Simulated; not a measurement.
# C32H18: a spread of methods and bases, part 2 of 2

Gaussian basis; the settings change from run to run. Earlier steps stand in the parts before.

### 4 HF/6-31G

Options: atoms shaken by 0.08 Å, finite nuclei.

in.yaml

```yaml
crystal:
  periodic: [false, false, false]
  atoms:
    - {symbol: C, position_ang: [13.770185, -0.205161, -0.153203]}
    - {symbol: C, position_ang: [12.666918, -0.134808, -0.000845]}
    - {symbol: C, position_ang: [11.149550, -0.082604, -0.137886]}
    - {symbol: C, position_ang: [10.498355, -1.456391, -0.063648]}
    - {symbol: C, position_ang: [9.007637, -1.353619, -0.000555]}
    - {symbol: C, position_ang: [8.462371, -0.116055, 0.105776]}
    - {symbol: C, position_ang: [6.933248, -0.056722, -0.108172]}
    - {symbol: C, position_ang: [5.725730, -0.148241, -0.087123]}
    - {symbol: C, position_ang: [4.156179, 0.060549, -0.141376]}
    - {symbol: C, position_ang: [3.484088, -0.166640, 1.131364]}
    - {symbol: C, position_ang: [2.420067, -0.100522, 1.125914]}
    - {symbol: C, position_ang: [1.347065, 0.098334, 0.084359]}
    - {symbol: C, position_ang: [-0.058453, -0.006999, 0.139622]}
    - {symbol: C, position_ang: [-1.270107, -0.141198, 0.133326]}
    - {symbol: C, position_ang: [-2.614149, 0.008842, -0.122142]}
    - {symbol: C, position_ang: [-3.409287, -1.250237, -0.007004]}
    - {symbol: C, position_ang: [-4.892240, -1.159133, -0.012733]}
    - {symbol: C, position_ang: [-5.528236, 0.089046, 0.009006]}
    - {symbol: C, position_ang: [-6.799519, 0.158610, -0.054059]}
    - {symbol: C, position_ang: [-8.105130, 0.154694, -0.066439]}
    - {symbol: C, position_ang: [-9.705610, 0.221248, 0.122958]}
    - {symbol: C, position_ang: [-10.280012, 0.249489, 1.216395]}
    - {symbol: C, position_ang: [-11.765965, 0.300381, 1.121123]}
    - {symbol: C, position_ang: [-12.377755, 0.242809, 0.229538]}
    - {symbol: C, position_ang: [-11.650690, 0.181889, -1.118314]}
    - {symbol: C, position_ang: [-10.324372, 0.114548, -1.189196]}
    - {symbol: C, position_ang: [-4.832030, 1.177408, 0.015068]}
    - {symbol: C, position_ang: [-3.393049, 1.243351, -0.047096]}
    - {symbol: C, position_ang: [2.189992, -0.037730, -1.137110]}
    - {symbol: C, position_ang: [3.502919, -0.090189, -1.332682]}
    - {symbol: C, position_ang: [9.138130, 1.107178, -0.073059]}
    - {symbol: C, position_ang: [10.419122, 1.077058, 0.067873]}
    - {symbol: H, position_ang: [14.879569, -0.260142, -0.126622]}
    - {symbol: H, position_ang: [11.118822, -2.228256, -0.103284]}
    - {symbol: H, position_ang: [8.499187, -2.071587, -0.127371]}
    - {symbol: H, position_ang: [4.042034, -0.075423, 2.048141]}
    - {symbol: H, position_ang: [1.718098, 0.046242, 2.079018]}
    - {symbol: H, position_ang: [-2.803195, -2.136053, 0.007535]}
    - {symbol: H, position_ang: [-5.438790, -2.073954, 0.057803]}
    - {symbol: H, position_ang: [-9.724558, 0.227122, 2.385083]}
    - {symbol: H, position_ang: [-12.250299, 0.209165, 2.203766]}
    - {symbol: H, position_ang: [-13.602224, 0.134910, 0.317439]}
    - {symbol: H, position_ang: [-12.303501, 0.078521, -2.033977]}
    - {symbol: H, position_ang: [-9.785699, 0.127696, -2.301930]}
    - {symbol: H, position_ang: [-5.337677, 2.287626, 0.006524]}
    - {symbol: H, position_ang: [-2.776137, 2.253953, 0.209060]}
    - {symbol: H, position_ang: [1.527793, 0.082339, -2.232211]}
    - {symbol: H, position_ang: [4.053616, 0.032635, -2.129810]}
    - {symbol: H, position_ang: [8.555354, 1.875006, -0.032650]}
    - {symbol: H, position_ang: [11.019182, 2.073700, 0.063109]}
basis:
  gaussian: {orbitals: 6-31G, nuclear_model: gaussian}
hamiltonian: {xc: {name: HF}}
scf: {omitted_lower_state_checks: [starts]}
output: {forces: true}
```

Started as:

```console
$ dft run in.yaml --threads 2 --pin off --events-out ev --progress --plain --max-ram 32768MiB --backend cuda --devices 0, --max-vram 18GiB
```

Standard output, shortened:

```text
Functional definition: HF
  name "HF"
  cite "Fock, Z. Phys. 61, 126 (1930) doi:10.1007/BF01340294"
  parent pbe
[...]
4631 factors; integrals over basis functions are off by at most 2.4e-4 eV
[...]
mean field -33219.30368324 eV, -1220.7868935063 hartree, gradient 5.1e-5 eV, S^2 0.000000; 0 other end points of the search recorded, 0 dependent functions left out
[...]
reference -33219.30368324 eV, -1220.7868935063 hartree; 105, 105 occupied and 219, 219 virtual orbitals, 4631 factors
Total energy: -33219.30368324 eV, -1220.7868935063 hartree
Atom 0 at    13.770185    -0.205161    -0.153203 Å, force    14.843065    -0.835600    -0.418793 eV/Å
Atom 1 at    12.666918    -0.134808    -0.000845 Å, force   -15.198896     1.291420    -0.381934 eV/Å
Atom 2 at    11.149550    -0.082604    -0.137886 Å, force     1.858106    -5.763149     3.277218 eV/Å
[...]
Atom 41 at   -13.602224     0.134910     0.317439 Å, force     3.850016     0.520116    -1.051412 eV/Å
Atom 42 at   -12.303501     0.078521    -2.033977 Å, force     1.142000     0.385532     1.406894 eV/Å
Atom 43 at    -9.785699     0.127696    -2.301930 Å, force    -1.290755    -0.273957     4.205825 eV/Å
Atom 44 at    -5.337677     2.287626     0.006524 Å, force     1.160600    -3.650402     0.212728 eV/Å
Atom 45 at    -2.776137     2.253953     0.209060 Å, force    -2.134139    -2.863806    -1.295079 eV/Å
Atom 46 at     1.527793     0.082339    -2.232211 Å, force     1.962095    -0.714239     3.587968 eV/Å
Atom 47 at     4.053616     0.032635    -2.129810 Å, force     1.786001    -0.022781    -4.627578 eV/Å
Atom 48 at     8.555354     1.875006    -0.032650 Å, force    -2.811927     5.010394    -0.109102 eV/Å
Atom 49 at    11.019182     2.073700     0.063109 Å, force    -1.285041    -2.253054     0.208851 eV/Å
Dipole moment:    -0.183423     0.002764     0.030645 e Å
Checks for a lower state left out: starts
```

It took 15 s on 1 × H100 (card shared with other runs) with 2 threads of AMD EPYC 7R13, shared host; peak host memory 1.5 GiB.

Largest force 46.484 eV/Å, dipole 0.89 D.

### 5 CAM-B3LYP/def2-TZVP

This run has multiplicity 3, coordinates scaled by 1.12, density fitting with def2-universal-jkfit.

in.yaml

```yaml
crystal:
  periodic: [false, false, false]
  atoms:
    - {symbol: C, position_ang: [15.522218, -0.221867, -0.086085]}
    - {symbol: C, position_ang: [14.149172, -0.202407, -0.077864]}
    - {symbol: C, position_ang: [12.550488, -0.179515, -0.068450]}
    - {symbol: C, position_ang: [11.720364, -1.533327, -0.089278]}
    - {symbol: C, position_ang: [10.158617, -1.511027, -0.080121]}
    - {symbol: C, position_ang: [9.366012, -0.133888, -0.049712]}
    - {symbol: C, position_ang: [7.769280, -0.111210, -0.040504]}
    - {symbol: C, position_ang: [6.389296, -0.092922, -0.032916]}
    - {symbol: C, position_ang: [4.792551, -0.070512, -0.023905]}
    - {symbol: C, position_ang: [3.987811, -0.072308, 1.346332]}
    - {symbol: C, position_ang: [2.426183, -0.050077, 1.355013]}
    - {symbol: C, position_ang: [1.606289, -0.024826, -0.006042]}
    - {symbol: C, position_ang: [0.009512, -0.001504, 0.002775]}
    - {symbol: C, position_ang: [-1.370447, 0.019087, 0.009473]}
    - {symbol: C, position_ang: [-2.967222, 0.042456, 0.017440]}
    - {symbol: C, position_ang: [-3.799548, -1.311243, 0.023659]}
    - {symbol: C, position_ang: [-5.361168, -1.288316, 0.031256]}
    - {symbol: C, position_ang: [-6.154028, 0.088965, 0.033261]}
    - {symbol: C, position_ang: [-7.750918, 0.112146, 0.041387]}
    - {symbol: C, position_ang: [-9.130487, 0.131815, 0.049792]}
    - {symbol: C, position_ang: [-10.729682, 0.154620, 0.056919]}
    - {symbol: C, position_ang: [-11.531543, 0.180598, 1.427739]}
    - {symbol: C, position_ang: [-13.098895, 0.202975, 1.427720]}
    - {symbol: C, position_ang: [-13.894106, 0.199867, 0.070233]}
    - {symbol: C, position_ang: [-13.110748, 0.174264, -1.293899]}
    - {symbol: C, position_ang: [-11.543477, 0.151800, -1.307108]}
    - {symbol: C, position_ang: [-5.321369, 1.442524, 0.026854]}
    - {symbol: C, position_ang: [-3.759738, 1.419857, 0.018965]}
    - {symbol: C, position_ang: [2.411257, -0.022918, -1.376203]}
    - {symbol: C, position_ang: [3.972872, -0.045587, -1.385046]}
    - {symbol: C, position_ang: [10.198029, 1.219965, -0.028976]}
    - {symbol: C, position_ang: [11.759770, 1.197510, -0.038264]}
    - {symbol: H, position_ang: [16.732744, -0.239352, -0.093171]}
    - {symbol: H, position_ang: [12.324807, -2.606183, -0.112237]}
    - {symbol: H, position_ang: [9.523496, -2.566132, -0.096028]}
    - {symbol: H, position_ang: [4.613706, -0.091747, 2.406976]}
    - {symbol: H, position_ang: [1.811695, -0.051908, 2.422483]}
    - {symbol: H, position_ang: [-3.194935, -2.384382, 0.023038]}
    - {symbol: H, position_ang: [-5.996742, -2.343380, 0.036885]}
    - {symbol: H, position_ang: [-10.903949, 0.182823, 2.487635]}
    - {symbol: H, position_ang: [-13.707612, 0.223518, 2.499715]}
    - {symbol: H, position_ang: [-15.126643, 0.218339, 0.075431]}
    - {symbol: H, position_ang: [-13.728754, 0.173241, -2.360778]}
    - {symbol: H, position_ang: [-10.925025, 0.131989, -2.372188]}
    - {symbol: H, position_ang: [-5.925902, 2.515684, 0.029105]}
    - {symbol: H, position_ang: [-3.124128, 2.474921, 0.014730]}
    - {symbol: H, position_ang: [1.785131, -0.003819, -2.436715]}
    - {symbol: H, position_ang: [4.587132, -0.044051, -2.452654]}
    - {symbol: H, position_ang: [9.593674, 2.292845, -0.005077]}
    - {symbol: H, position_ang: [12.394919, 2.252602, -0.021585]}
basis:
  gaussian: {orbitals: def2-TZVP, fitting: {mean_field: def2-universal-jkfit}}
magnetization: {spin_polarized: true, initial_magnetization: 2}
hamiltonian: {xc: {name: CAM-B3LYP}}
scf: {omitted_lower_state_checks: [starts]}
```

The command is unchanged.

Standard output, shortened:

```text
Functional definition: CAM-B3LYP
  name "CAM-B3LYP"
  cite "Yanai, Tew & Handy, Chem. Phys. Lett. 393, 51 (2004) doi:10.1016/j.cplett.2004.06.011"
  cite "Iikura, Tsuneda, Yanai & Hirao, J. Chem. Phys. 115, 3540 (2001) doi:10.1063/1.1383587"
  cite "Becke, Phys. Rev. A 38, 3098 (1988) doi:10.1103/PhysRevA.38.3098"
  cite "Lee, Yang & Parr, Phys. Rev. B 37, 785 (1988) doi:10.1103/PhysRevB.37.785"
  cite "Vosko, Wilk & Nusair, Can. J. Phys. 58, 1200 (1980) doi:10.1139/p80-159"
[...]
  # Exact exchange under (alpha + beta erf(omega r))/r, Becke's under what is left of 1/r.
[...]
2724 factors; integrals over basis functions are off by at most 4.9e-1 eV
2724 factors; integrals over basis functions are off by at most 4.4e-5 eV
[...]
mean field -33430.62935604 eV, -1228.5529687401 hartree, gradient 5.4e-6 eV, S^2 2.351091; 0 other end points of the search recorded, 0 dependent functions left out
reference -33430.62977886 eV, -1228.5529842782 hartree; 106, 104 occupied and 994, 996 virtual orbitals, 2724 factors
Total energy: -33430.62977886 eV, -1228.5529842782 hartree
Checks for a lower state left out: starts
```

Wall time 58 s (1 × H100 (card shared with other runs) with 2 threads of AMD EPYC 7R13, shared host); peak host memory 1.9 GiB.

⟨S²⟩ 2.351. The spin excess of 0.35 shows a contaminated determinant.

### 6 All runs side by side

```
              level  charge  multiplicity  geometry  functions  energy (eV)  time
      B3LYP/cc-pVTZ       0             1   relaxed       1212   -33481.989  18 s
r2SCAN50/def2-TZVPP       0             1   relaxed       1244   -33454.733  18 s
           HF/6-31G       0             1    shaken        324   -33219.304  15 s
CAM-B3LYP/def2-TZVP       0             3    scaled       1100   -33430.630  58 s
```

### 7 Results

This closing draws on all 2 parts.

```
                                         quantity                      value
                                             runs                          4
                                         quickest             HF/6-31G, 15 s
                                          slowest  CAM-B3LYP/def2-TZVP, 58 s
spread of total energies, same state and geometry                    27.3 eV
                  dipole, same state and geometry             1.04 to 1.05 D
```

**Reading.** Run time spans a factor of 4, from HF/6-31G to CAM-B3LYP/def2-TZVP. The jobs differ in tasks and options as well as level. At the PBE-D4/def2-SVP geometry and in the same state, runs without warnings or point charges leave forces up to 3.21 eV/Å (r2SCAN50/def2-TZVPP), against 46.5 eV/Å where the atoms were moved.
